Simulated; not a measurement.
# AlPd2: from a guess to a relaxed structure

Where does this trial cell of AlPd2 go when cell and atoms are let free?

Program: an electronic-structure code. Level of theory: DFT PBE, scalar-relativistic, plane waves, PAW. These are calculated values, not measurements.

## (1) The starting structure

It takes space group P6/mmm (No. 191, hexagonal). The conventional cell has a = 3.393 Å, b = 3.393 Å, c = 3.700 Å, α = 90.00°, β = 90.00°, γ = 120.00°. Around Al (site symmetry 6/mmm) lie 12 Pd at 2.69 Å. Pd (site symmetry -6m2) has 3 Pd at 1.96 Å as nearest neighbours.

As a file:

```cif
data_structure
_symmetry_space_group_name_H-M 'P6/mmm'
_symmetry_Int_Tables_number 191
_cell_length_a 3.3928
_cell_length_b 3.3928
_cell_length_c 3.7003
_cell_angle_alpha 90.000
_cell_angle_beta 90.000
_cell_angle_gamma 120.000
_cell_volume 36.89
loop_
_atom_site_label
_atom_site_type_symbol
_atom_site_symmetry_multiplicity
_atom_site_Wyckoff_symbol
_atom_site_fract_x
_atom_site_fract_y
_atom_site_fract_z
_atom_site_occupancy
Al1 Al 1 a 0.00000 0.00000 0.00000 1
Pd1 Pd 2 d 0.66667 0.33333 0.50000 1
```

The cell is invented: species swapped into a database cell of AlB2 (P6/mmm, No. 191), with Pd on the B sites. Lengths come from tabulated atomic sizes and are only a guess.

## (2) The guess as it stands, on a coarse mesh

Contents of input.yaml:

```yaml
crystal:
  lattice:
    - [3.39276681, 0.0, 0.0]
    - [-1.6963834, 2.93822224, 0.0]
    - [0.0, 0.0, 3.70028515]
  atoms:
    - { symbol: Al, position: [0.0, 0.0, 0.0] }
    - { symbol: Pd, position: [0.66666667, 0.33333333, 0.5] }
    - { symbol: Pd, position: [0.33333333, 0.66666667, 0.5] }
basis:
  ecutwfc: 420
kpoints:
  mp_grid: { grid: [6, 6, 6] }
hamiltonian:
  xc: pbe
scf:
  occupations: { method: gaussian, width: 0.1 }
  lower_state_search: "off"
output:
  forces: true
  stress: true
  eigenvalues: true
```

The run is started by

```console
> dft run input.yaml --threads 1 --pin off --max-ram 2560MiB --backend cpu --events-out ev --progress --plain --runs-dir out
```

Standard output, cut to the lines that bear on the results:

```text
[...]
SCF converged after 7 iterations
Free energy (F): -14472.178264 eV
[...]
E sigma→0 (E₀):  -14472.176137 eV
Entropy (-TS):   -0.004254 eV (-1.418 meV/atom)
Fermi energy:    21.909291 eV
[...]
--- Forces (eV/Å), atoms counted from 1 ---
  atom   1  Al    -0.00000000     0.00000000     0.00000000
  atom   2  Pd     0.00000000     0.00000000     0.00000000
  atom   3  Pd    -0.00000000    -0.00000000     0.00000000
[...]
--- Stress (GPa, compression-positive) ---
      266.483236      -0.000000       0.000000
        0.000000     266.483236       0.000000
        0.000000       0.000000      23.442472
  P = ⅓ Tr σ = 185.4696 GPa (1854.696 kbar)
--- Band table (eV; the first three rows and the last of 28) ---
  k-point 0: bands = ["-65.5268", "-64.1229", "-32.6384", "-32.6384", "-30.6196", "-29.6587", "-29.5392", "-29.5392", "10.5361", "12.9806", "14.4950", "14.4950", "15.5732", "15.5732", "16.2138", "16.2138", "19.1272", "19.1272", "19.6086", "20.9716", "26.8809", "28.4779", "28.4779", "28.5377"]
[...]
```

Run time: 1.5 s. Hardware: 1 thread of Intel Xeon Platinum 8259CL at 2.50GHz (Skylake/Cascade Lake), shared host; peak memory 0.35 GiB.

The probe gives pressure 185.5 GPa, largest force 0.00 eV/Å, gap on this mesh none (metal). A guess like this is first relaxed loosely on the coarse mesh.

## (3) Rough relaxation on the coarse mesh

Changes to input.yaml since step 2:

```diff
@@ -22 +22,6 @@
   eigenvalues: true
+relax:
+  adjacent_minimum: "off"
+  f_tol: 0.04
+  max_steps: 70
+  cell: { stress_tol: 0.4 }
```

The run is started by

```console
> dft run input.yaml --threads 1 --pin off --max-ram 2560MiB --backend cpu --events-out ev --progress --plain --runs-dir out
```

Standard output:

```text
Warning: RAYON_NUM_THREADS=1 ignored (pool sized by the plan → 1); use --threads N
Engine: dft, x86_64-unknown-linux-gnu
Pseudopotentials: kind: paw
Pseudopotential: Al, paw, valence charge 3, recommended cutoff 420 eV (normal), Al.paw
Pseudopotential: Pd, paw, valence charge 18, recommended cutoff 420 eV (normal), Pd.paw
Functional definition: PBE
  parameter kappa = 0.804
  parameter beta = 0.06672455060314922
  exchange = pbe_x(kappa = kappa, mu = beta*pi^2/3)
  correlation = pbe_c(beta = beta)
Crystal: 3 atoms, lattice volume = 36.887 Å³
Basis set: ecut = 420 eV, 733 PW (Γ), exchange–correlation on 48×48×50 points (8 copies of the dense FFT grid, shifted against one another)
Bands: 24, of which v1, the nominal top of the filled ones, is band 20 counted from 1 (19 counted from 0)
Symmetry: 24 space group operations
Space group: P6/mmm (ITA 191), of the structure as read, at distance tolerance 3.3e-5 Å
k-points: 28 of 216
Non-local potential: Al, projectors of the file, l = 0: 2, l = 1: 2, l = 2: 1
Non-local potential: Pd, projectors of the file, l = 0: 2, l = 1: 2, l = 2: 2, l = 3: 1
PAW form: soft (Blöchl's): semilocal exchange-correlation on the pseudo side does not see the compensation charge
PAW one-centre angular grid: Al, 110 points (default); XC on 64 Gauss nodes
PAW one-centre angular grid: Pd, 590 points (default); XC on 64 Gauss nodes
Initial density: superposition of atomic densities (neutral atoms: chi_scale 0, normalization atom), corrected by the library's trained network
Initial wavefunctions: pseudopotential atomic-orbital guess
Functional: x = pbe(κ = 0.804, μ = 0.2195149727645171), c = pbe(β = 0.06672455060314922)
SCF iter   1: F=—  HF=-14472.232410 eV  |F-HF|=—  |Δ(HF+E_count)|=         —  Δρ=2.04e-2  dr2=2.30e-1  ethr=1.77e-3  ⟨swp⟩=5.4  Hψ=2898  notcnv=0
preconditioner: auto → Kerker (q_TF=auto, 2.754 Å⁻¹)  [metal: Δε(μ)=0.081 eV  Ē_g=10.111 eV  σ=0.100 eV  W_gap=0.43  n_scr=20 (ndim 8)  ℏωp=29.3 eV  f_vac=0.000  D(μ)=0.76/eV (n_scr^D=2)]
SCF iter   2: F=—  HF=-14472.187817 eV  |F-HF|=—  |Δ(HF+E_count)|=   4.46e-2  Δρ=7.77e-3  dr2=3.30e-2  ethr=5.91e-4  ⟨swp⟩=2.0  Hψ=1007  notcnv=0  defer=7
SCF iter   3: F=—  HF=-14472.179951 eV  |F-HF|=—  |Δ(HF+E_count)|=   7.87e-3  Δρ=3.25e-3  dr2=5.19e-3  ethr=8.46e-5  ⟨swp⟩=1.5  Hψ=700  notcnv=0  defer=7
SCF iter   4: F=—  HF=-14472.178372 eV  |F-HF|=—  |Δ(HF+E_count)|=   1.58e-3  Δρ=6.40e-4  dr2=1.29e-4  ethr=1.33e-5  ⟨swp⟩=2.2  Hψ=966  notcnv=0  defer=7
SCF iter   5: F=—  HF=-14472.178325 eV  |F-HF|=—  |Δ(HF+E_count)|=   4.62e-5  Δρ=1.53e-4  dr2=8.84e-6  ethr=3.30e-7  ⟨swp⟩=2.0  Hψ=998  notcnv=0  defer=7
SCF iter   6: F=—  HF=-14472.178264 eV  |F-HF|=—  |Δ(HF+E_count)|=   6.14e-5  Δρ=2.48e-5  dr2=2.49e-7  ethr=2.27e-8  ⟨swp⟩=2.0  Hψ=910  notcnv=0  defer=7
SCF iter   7: F=-14472.178264 eV  HF=-14472.178264 eV  |F-HF|=2.37e-9  |Δ(HF+E_count)|=   3.80e-8  Δρ=4.41e-6  dr2=7.12e-9  ethr=2.56e-10  ⟨swp⟩=5.9  Hψ=2695  notcnv=0
SCF 1 converged in 7 iterations: F = -14472.178264 eV  dr2 = 7.12e-9
relax step   1: F+E_penalty+E_count = -14472.17826386 eV  Δ(F+E_penalty+E_count) = +0.000e0 eV  max|allowed force component| = 2.591e-16 eV/Å  Δτ_max = 0.0000 Å  P = +185.470 GPa  Ω = 36.887 Å³  (7 SCF iters, dr2 threshold 1.00e-7 eV, accepted)
Crystal: 3 atoms, lattice volume = 40.722 Å³
Basis set: ecut = 420 eV, 787 PW (Γ), exchange–correlation on 48×48×50 points (8 copies of the dense FFT grid, shifted against one another)
Initial density: handed on by an earlier stage of this run
Initial wavefunctions: those handed on with the density
iter 1 solved again at ethr=1.87e-4 eV; its pass at ethr=3.10e-3 eV (dr2=7.31e-2 eV) is discarded
SCF iter   1: F=—  HF=-14477.035769 eV  |F-HF|=—  |Δ(HF+E_count)|=         —  Δρ=1.62e-2  dr2=7.10e-2  ethr=1.87e-4  ⟨swp⟩=1.0  Hψ=3545  notcnv=0
preconditioner: auto → Kerker (q_TF=auto, 2.709 Å⁻¹)  [metal: Δε(μ)=0.050 eV  Ē_g=9.135 eV  σ=0.100 eV  W_gap=0.28  n_scr=20 (ndim 8)  ℏωp=27.9 eV  f_vac=0.000  D(μ)=1.39/eV (n_scr^D=8)]
SCF iter   2: F=—  HF=-14477.018174 eV  |F-HF|=—  |Δ(HF+E_count)|=   1.76e-2  Δρ=8.52e-3  dr2=2.91e-2  ethr=1.82e-4  ⟨swp⟩=1.2  Hψ=689  notcnv=0
SCF iter   3: F=—  HF=-14477.008758 eV  |F-HF|=—  |Δ(HF+E_count)|=   9.42e-3  Δρ=2.21e-3  dr2=1.29e-3  ethr=7.45e-5  ⟨swp⟩=2.5  Hψ=1062  notcnv=0
SCF iter   4: F=—  HF=-14477.008361 eV  |F-HF|=—  |Δ(HF+E_count)|=   3.98e-4  Δρ=4.84e-4  dr2=9.57e-5  ethr=3.31e-6  ⟨swp⟩=2.0  Hψ=1174  notcnv=0
SCF iter   5: F=—  HF=-14477.008222 eV  |F-HF|=—  |Δ(HF+E_count)|=   1.38e-4  Δρ=1.09e-4  dr2=5.62e-6  ethr=2.45e-7  ⟨swp⟩=1.8  Hψ=786  notcnv=0
SCF iter   6: F=-14477.008221 eV  HF=-14477.008221 eV  |F-HF|=6.86e-8  |Δ(HF+E_count)|=   9.63e-7  Δρ=2.37e-5  dr2=2.37e-7  ethr=7.69e-10  ⟨swp⟩=3.7  Hψ=2744  notcnv=0
SCF 2 converged in 6 iterations: F = -14477.008221 eV  dr2 = 2.37e-7
relax step   2: F+E_penalty+E_count = -14477.00822110 eV  Δ(F+E_penalty+E_count) = -4.830e0 eV  max|allowed force component| = 1.480e-16 eV/Å  Δτ_max = 0.0000 Å  P = +107.731 GPa  Ω = 40.722 Å³  energy of the carried Pulay correction = -6.080e-3 eV  (6 SCF iters, dr2 threshold 3.00e-7 eV, accepted)
Crystal: 3 atoms, lattice volume = 44.412 Å³
Basis set: ecut = 420 eV, 889 PW (Γ), exchange–correlation on 48×48×50 points (8 copies of the dense FFT grid, shifted against one another)
iter 1 solved again at ethr=1.54e-4 eV; its pass at ethr=3.10e-3 eV (dr2=5.99e-2 eV) is discarded
SCF iter   1: F=—  HF=-14479.974862 eV  |F-HF|=—  |Δ(HF+E_count)|=         —  Δρ=1.23e-2  dr2=5.76e-2  ethr=1.54e-4  ⟨swp⟩=1.0  Hψ=3412  notcnv=0
preconditioner: auto → Kerker (q_TF=auto, 2.670 Å⁻¹)  [metal: Δε(μ)=0.047 eV  Ē_g=8.421 eV  σ=0.100 eV  W_gap=0.25  n_scr=20 (ndim 8)  ℏωp=26.7 eV  f_vac=0.000  D(μ)=1.77/eV (n_scr^D=20)]
SCF iter   2: F=—  HF=-14479.961746 eV  |F-HF|=—  |Δ(HF+E_count)|=   1.31e-2  Δρ=7.16e-3  dr2=2.27e-2  ethr=1.48e-4  ⟨swp⟩=1.0  Hψ=672  notcnv=0
SCF iter   3: F=—  HF=-14479.954627 eV  |F-HF|=—  |Δ(HF+E_count)|=   7.12e-3  Δρ=9.71e-4  dr2=2.59e-4  ethr=5.82e-5  ⟨swp⟩=2.5  Hψ=1090  notcnv=0
SCF iter   4: F=—  HF=-14479.954509 eV  |F-HF|=—  |Δ(HF+E_count)|=   1.18e-4  Δρ=3.92e-4  dr2=6.94e-5  ethr=6.64e-7  ⟨swp⟩=2.1  Hψ=1101  notcnv=0
SCF iter   5: F=—  HF=-14479.954501 eV  |F-HF|=—  |Δ(HF+E_count)|=   7.57e-6  Δρ=9.22e-5  dr2=3.05e-6  ethr=1.78e-7  ⟨swp⟩=2.3  Hψ=922  notcnv=0
SCF iter   6: F=-14479.954501 eV  HF=-14479.954501 eV  |F-HF|=2.52e-9  |Δ(HF+E_count)|=   2.52e-7  Δρ=1.80e-5  dr2=1.09e-7  ethr=7.69e-10  ⟨swp⟩=5.7  Hψ=2749  notcnv=0
SCF 3 converged in 6 iterations: F = -14479.954501 eV  dr2 = 1.09e-7
relax step   3: F+E_penalty+E_count = -14479.95450144 eV  Δ(F+E_penalty+E_count) = -2.946e0 eV  max|allowed force component| = 1.357e-16 eV/Å  Δτ_max = 0.0000 Å  P = +58.832 GPa  Ω = 44.412 Å³  energy of the carried Pulay correction = -1.163e-2 eV  (6 SCF iters, dr2 threshold 3.00e-7 eV, accepted)
[... from here on, the SCF cycles and remarks between the steps are left out ...]
relax step   4: F+E_penalty+E_count = -14481.74258622 eV  Δ(F+E_penalty+E_count) = -1.788e0 eV  max|allowed force component| = 2.344e-16 eV/Å  Δτ_max = 0.0000 Å  P = +27.960 GPa  Ω = 47.068 Å³  energy of the carried Pulay correction = -1.613e-2 eV  (6 SCF iters, dr2 threshold 3.00e-7 eV, accepted)
relax step   5: F+E_penalty+E_count = -14482.67633662 eV  Δ(F+E_penalty+E_count) = -9.338e-1 eV  max|allowed force component| = 6.168e-17 eV/Å  Δτ_max = 0.0000 Å  P = +8.919 GPa  Ω = 48.270 Å³  energy of the carried Pulay correction = -1.905e-2 eV  (6 SCF iters, dr2 threshold 3.00e-7 eV, accepted)
relax step   6: F+E_penalty+E_count = -14483.06927892 eV  Δ(F+E_penalty+E_count) = -3.929e-1 eV  max|allowed force component| = 1.110e-16 eV/Å  Δτ_max = 0.0000 Å  P = +1.284 GPa  Ω = 47.688 Å³  energy of the carried Pulay correction = -1.959e-2 eV  (6 SCF iters, dr2 threshold 3.00e-7 eV, accepted)
relax step   7: F+E_penalty+E_count = -14483.34161347 eV  Δ(F+E_penalty+E_count) = -2.723e-1 eV  max|allowed force component| = 1.850e-16 eV/Å  Δτ_max = 0.0000 Å  P = -1.297 GPa  Ω = 46.188 Å³  energy of the carried Pulay correction = -1.888e-2 eV  (6 SCF iters, dr2 threshold 3.00e-7 eV, accepted)
relax step   8: F+E_penalty+E_count = -14483.53624763 eV  Δ(F+E_penalty+E_count) = -1.946e-1 eV  max|allowed force component| = 7.401e-17 eV/Å  Δτ_max = 0.0000 Å  P = -0.702 GPa  Ω = 44.254 Å³  energy of the carried Pulay correction = -1.747e-2 eV  (6 SCF iters, dr2 threshold 3.00e-7 eV, accepted)
relax step   9: F+E_penalty+E_count = -14483.53146927 eV  Δ(F+E_penalty+E_count) = +4.778e-3 eV  max|allowed force component| = 8.635e-17 eV/Å  Δτ_max = 0.0000 Å  P = +2.620 GPa  Ω = 42.230 Å³  energy of the carried Pulay correction = -1.580e-2 eV  (6 SCF iters, dr2 threshold 3.00e-7 eV, rejected (line search))
relax step  10: F+E_penalty+E_count = -14483.57601391 eV  Δ(F+E_penalty+E_count) = -3.977e-2 eV  max|allowed force component| = 3.701e-17 eV/Å  Δτ_max = 0.0000 Å  P = -0.110 GPa  Ω = 43.449 Å³  energy of the carried Pulay correction = -1.686e-2 eV  (6 SCF iters, accepted)
relax step  11: F+E_penalty+E_count = -14483.57699219 eV  Δ(F+E_penalty+E_count) = -9.783e-4 eV  max|allowed force component| = 4.934e-17 eV/Å  Δτ_max = 0.0000 Å  P = +0.076 GPa  Ω = 43.287 Å³  energy of the carried Pulay correction = -1.674e-2 eV  (6 SCF iters, dr2 threshold 3.00e-7 eV, accepted)
relax step  12: F+E_penalty+E_count = -14484.12957994 eV  Δ(F+E_penalty+E_count) = -5.526e-1 eV  max|allowed force component| = 7.401e-17 eV/Å  Δτ_max = 0.0000 Å  P = +15.594 GPa  Ω = 43.287 Å³  stress off target by 2.29e1 GPa  SCF on the basis re-selected at this cell (its energy is not comparable with the rows above)  (6 SCF iters)
relax step  13: F+E_penalty+E_count = -14484.31749764 eV  Δ(F+E_penalty+E_count) = -1.879e-1 eV  max|allowed force component| = 5.551e-17 eV/Å  Δτ_max = 0.0000 Å  P = +7.516 GPa  Ω = 44.765 Å³  energy of the carried Pulay correction = -1.005e-3 eV  (6 SCF iters, dr2 threshold 3.00e-7 eV, accepted)
relax step  14: F+E_penalty+E_count = -14484.38468296 eV  Δ(F+E_penalty+E_count) = -6.719e-2 eV  max|allowed force component| = 8.635e-17 eV/Å  Δτ_max = 0.0000 Å  P = +1.490 GPa  Ω = 46.188 Å³  energy of the carried Pulay correction = -2.281e-3 eV  (6 SCF iters, dr2 threshold 3.00e-7 eV, accepted)
relax step  15: F+E_penalty+E_count = -14484.38678060 eV  Δ(F+E_penalty+E_count) = -2.098e-3 eV  max|allowed force component| = 9.869e-17 eV/Å  Δτ_max = 0.0000 Å  P = -0.028 GPa  Ω = 46.629 Å³  energy of the carried Pulay correction = -2.738e-3 eV  (6 SCF iters, dr2 threshold 3.00e-7 eV, accepted)
iter 1 solved again at ethr=2.08e-8 eV; its pass at ethr=3.10e-3 eV (dr2=8.12e-6 eV) is discarded
SCF iter   1: F=—  HF=-14484.388464 eV  |F-HF|=—  |Δ(HF+E_count)|=         —  Δρ=4.16e-4  dr2=2.66e-6  ethr=2.08e-8  ⟨swp⟩=3.0  Hψ=4476  notcnv=0
preconditioner: auto → none  [metal: Δε(μ)=0.032 eV  Ē_g=7.458 eV  σ=0.100 eV  W_gap=0.18  n_scr=8 (ndim 8)  ℏωp=26.1 eV  f_vac=0.000  D(μ)=2.52/eV (n_scr^D=26)]
SCF iter   2: F=—  HF=-14484.388575 eV  |F-HF|=—  |Δ(HF+E_count)|=   1.11e-4  Δρ=2.07e-4  dr2=5.92e-7  ethr=6.81e-9  ⟨swp⟩=2.0  Hψ=980  notcnv=0
SCF iter   3: F=—  HF=-14484.388619 eV  |F-HF|=—  |Δ(HF+E_count)|=   4.35e-5  Δρ=1.69e-5  dr2=2.12e-8  ethr=1.52e-9  ⟨swp⟩=2.2  Hψ=919  notcnv=0
iter 4 did not close the SCF: its close was put off for the readings that it lacked (scf_convergence_deferred on its scf_iter line)
SCF iter   4: F=-14484.388619 eV  HF=-14484.388619 eV  |F-HF|=4.14e-9  |Δ(HF+E_count)|=   2.42e-7  Δρ=2.51e-6  dr2=4.76e-10  ethr=5.45e-11  ⟨swp⟩=2.8  Hψ=1191  notcnv=0
iter 5 did not close the SCF: its close was put off for the readings that it lacked (scf_convergence_deferred on its scf_iter line)
SCF iter   5: F=-14484.388619 eV  HF=-14484.388619 eV  |F-HF|=3.64e-12  |Δ(HF+E_count)|=   4.28e-9  Δρ=3.70e-7  dr2=3.73e-11  ethr=1.22e-12  ⟨swp⟩=2.5  Hψ=1136  notcnv=0
SCF iter   6: F=-14484.388619 eV  HF=-14484.388619 eV  |F-HF|=3.64e-12  |Δ(HF+E_count)|=  1.09e-11  Δρ=5.33e-8  dr2=9.31e-13  ethr=1.00e-12  ⟨swp⟩=2.0  Hψ=1612  notcnv=0
SCF 16 converged in 6 iterations: F = -14484.388619 eV  dr2 = 9.31e-13
relax step  16: F+E_penalty+E_count = -14484.38861882 eV  Δ(F+E_penalty+E_count) = -1.838e-3 eV  max|allowed force component| = 3.084e-17 eV/Å  Δτ_max = 0.0000 Å  P = -0.104 GPa  Ω = 46.629 Å³  stress off target by 1.35e-1 GPa  SCF on the basis re-selected at this cell (its energy is not comparable with the rows above)  (6 SCF iters)
basis re-selected at this cell: Δ(F+E_penalty+E_count) = -1.838e-3 eV, ΔP = -0.076 GPa vs the last step (what re-selecting the basis moved, of the pressure what is left beyond the Pulay correction that the steps carried, after the strain that the cell walked since its last selection, with what the two solves' SCF thresholds leave and, on support functions, any second-order correction that the steps lacked; it is no measure of the basis error at this ecutwfc). This SCF's stress stands 1.35e-1 GPa from its target on what of the cell is left free (relax.cell.stress_tol is 4.00e-1 GPa) and its largest allowed force component is 3.08e-17 eV/Å (relax.f_tol is 4.00e-2 eV/Å): within both
SCF converged after 6 iterations
Free energy (F): -14484.388619 eV
Harris-Foulkes:  -14484.388619 eV  (|F-HF|=3.64e-12)
Internal energy: -14484.376029 eV  (E = F + TS)
E sigma→0 (E₀):  -14484.382324 eV
Entropy (-TS):   -0.012590 eV (-4.197 meV/atom)
Fermi energy:    15.491403 eV
--- Per-component energies (eV) ---
  E_band       = -406.351667
  E_kinetic    = 1052.527670
  E_local      = -4932.251966  (includes V_loc(G=0)·N_el)
  E_nonlocal   = 443.521858
  E_hartree    = 2073.395545
  E_xc         = -377.850261
  E_vxc        = -453.311534  (∫ρ·V_xc dr)
  E_paw        = -7968.268546  (= ΣΔE_a)
  E_vpaw       = -663.629220  (= ΣTr[D̂ρ^β])
  E_aug_tail   = 0.000360  (compensation charges beyond the density's cutoff)
  E_ewald      = -4775.450688
  E_smearing   = -0.012590  (= −TS)
  E_closure    = 0.000000  (closes the sum)
  Σ components = -14484.388619   (vs F -14484.388619, Δ=0.00e0)
--- Forces (eV/Å), atoms counted from 1 ---
  atom   1  Al     0.00000000     0.00000000     0.00000000
  atom   2  Pd    -0.00000000     0.00000000     0.00000000
  atom   3  Pd    -0.00000000    -0.00000000     0.00000000
  max |Σ_I F_I| component: 5.55e-17 eV/Å
--- Stress (GPa, compression-positive) ---
       -0.135069       0.000000       0.000000
        0.000000      -0.135069       0.000000
        0.000000       0.000000      -0.043066
  P = ⅓ Tr σ = -0.1044 GPa (-1.044 kbar)
--- Band table (eV; the first three rows and the last of 28) ---
  k-point 0: bands = ["-68.8633", "-68.7926", "-34.7644", "-34.7644", "-34.4557", "-34.4557", "-34.4159", "-34.3538", "6.4341", "10.7712", "11.2479", "11.2479", "11.9617", "12.2545", "12.2545", "13.4160", "13.4160", "14.5337", "14.5337", "17.5383", "18.9894", "18.9894", "19.5498", "19.5498"]
  k-point 1: bands = ["-68.8583", "-68.7878", "-34.7582", "-34.7582", "-34.4758", "-34.4507", "-34.4507", "-34.4100", "6.9993", "11.2513", "11.4466", "11.4466", "12.1352", "12.1352", "12.7348", "12.8825", "12.8825", "14.1202", "14.1202", "17.9267", "19.8981", "19.8981", "20.1859", "20.1859"]
  k-point 2: bands = ["-68.8483", "-68.7781", "-34.7458", "-34.7458", "-34.5946", "-34.5215", "-34.4409", "-34.4409", "8.5086", "11.4232", "11.4232", "11.9482", "11.9482", "12.0670", "12.6766", "12.6766", "13.3143", "13.3143", "14.5780", "17.3419", "19.9445", "20.7317", "20.7317", "22.7065"]
  k-point 27: bands = ["-68.8083", "-68.8083", "-34.7741", "-34.6151", "-34.6151", "-34.5886", "-34.5886", "-34.4009", "9.7048", "10.4868", "11.2690", "11.2690", "12.0717", "12.0717", "13.6467", "14.3176", "14.3176", "14.4076", "15.2129", "17.0354", "17.8927", "17.8927", "18.8430", "18.8430"]
--- Relaxed structure (14 steps of the walk, 13 accepted, 2 SCFs on fresh bases) ---
  F+E_penalty+E_count = -14484.38861882 eV   max|allowed force component| = 3.084e-17 eV/Å   (the final SCF, on the basis selected at the relaxed cell)
  cell:  # Å, volume = 46.6291 Å³
    - [4.436884802677208, -3.775143970611258e-9, 0.0]
    - [-2.2184423980692336, 3.84245495467114, 0.0]
    - [0.0, 0.0, 2.7350813042569304]
  atoms:
    - { symbol: Al, position: [-9.824203078543239e-35, -1.8549019872400662e-35, 0.0] }
    - { symbol: Pd, position: [0.6666666666666667, 0.3333333333333333, 0.49999999999999994] }
    - { symbol: Pd, position: [0.33333333333333326, 0.6666666666666665, 0.49999999999999994] }
```

Run time: 25 s. Hardware: 1 thread of Intel Xeon Platinum 8259CL at 2.50GHz (Skylake/Cascade Lake), shared host; peak memory 0.38 GiB.

The steps of the relaxation:

```
step  E - E(step 1) (eV/cell)  largest force component (eV/Å)  pressure (GPa)  volume (Å³)
   1                   0.0000                          0.0000          185.47        36.89
   2                  -4.8300                          0.0000          107.73        40.72
   3                  -7.7762                          0.0000           58.83        44.41
   4                  -9.5643                          0.0000           27.96        47.07
   5                 -10.4981                          0.0000            8.92        48.27
   6                 -10.8910                          0.0000            1.28        47.69
   7                 -11.1633                          0.0000           -1.30        46.19
   8                 -11.3580                          0.0000           -0.70        44.25
   9                 -11.3532                          0.0000            2.62        42.23
  10                 -11.3978                          0.0000           -0.11        43.45
  11                 -11.3987                          0.0000            0.08        43.29
  12                 -11.9513                          0.0000           15.59        43.29
  13                 -12.1392                          0.0000            7.52        44.77
  14                 -12.2064                          0.0000            1.49        46.19
  15                 -12.2085                          0.0000           -0.03        46.63
  16                 -12.2104                          0.0000           -0.10        46.63
```

Step 1 is the start. Steps 12, 16 each repeat the geometry before them on a plane-wave basis chosen anew, so the energy can jump there without any move. Step 9 was tried and not accepted.

|  | before | after | change |
| --- | --- | --- | --- |
| a (Å) | 3.393 | 4.437 | +30.8 % |
| b (Å) | 3.393 | 4.437 | +30.8 % |
| c (Å) | 3.700 | 2.735 | -26.1 % |
| volume (Å³/atom) | 12.30 | 15.54 | +26.4 % |
| shortest distance (Å) | 1.959 | 2.562 | +30.8 % |
| space group (0.01 Å) | P6/mmm | P6/mmm | same |

The run keeps the 24 symmetry operations of the start, so it could not have lowered the symmetry.

[end of part 1 of 2]
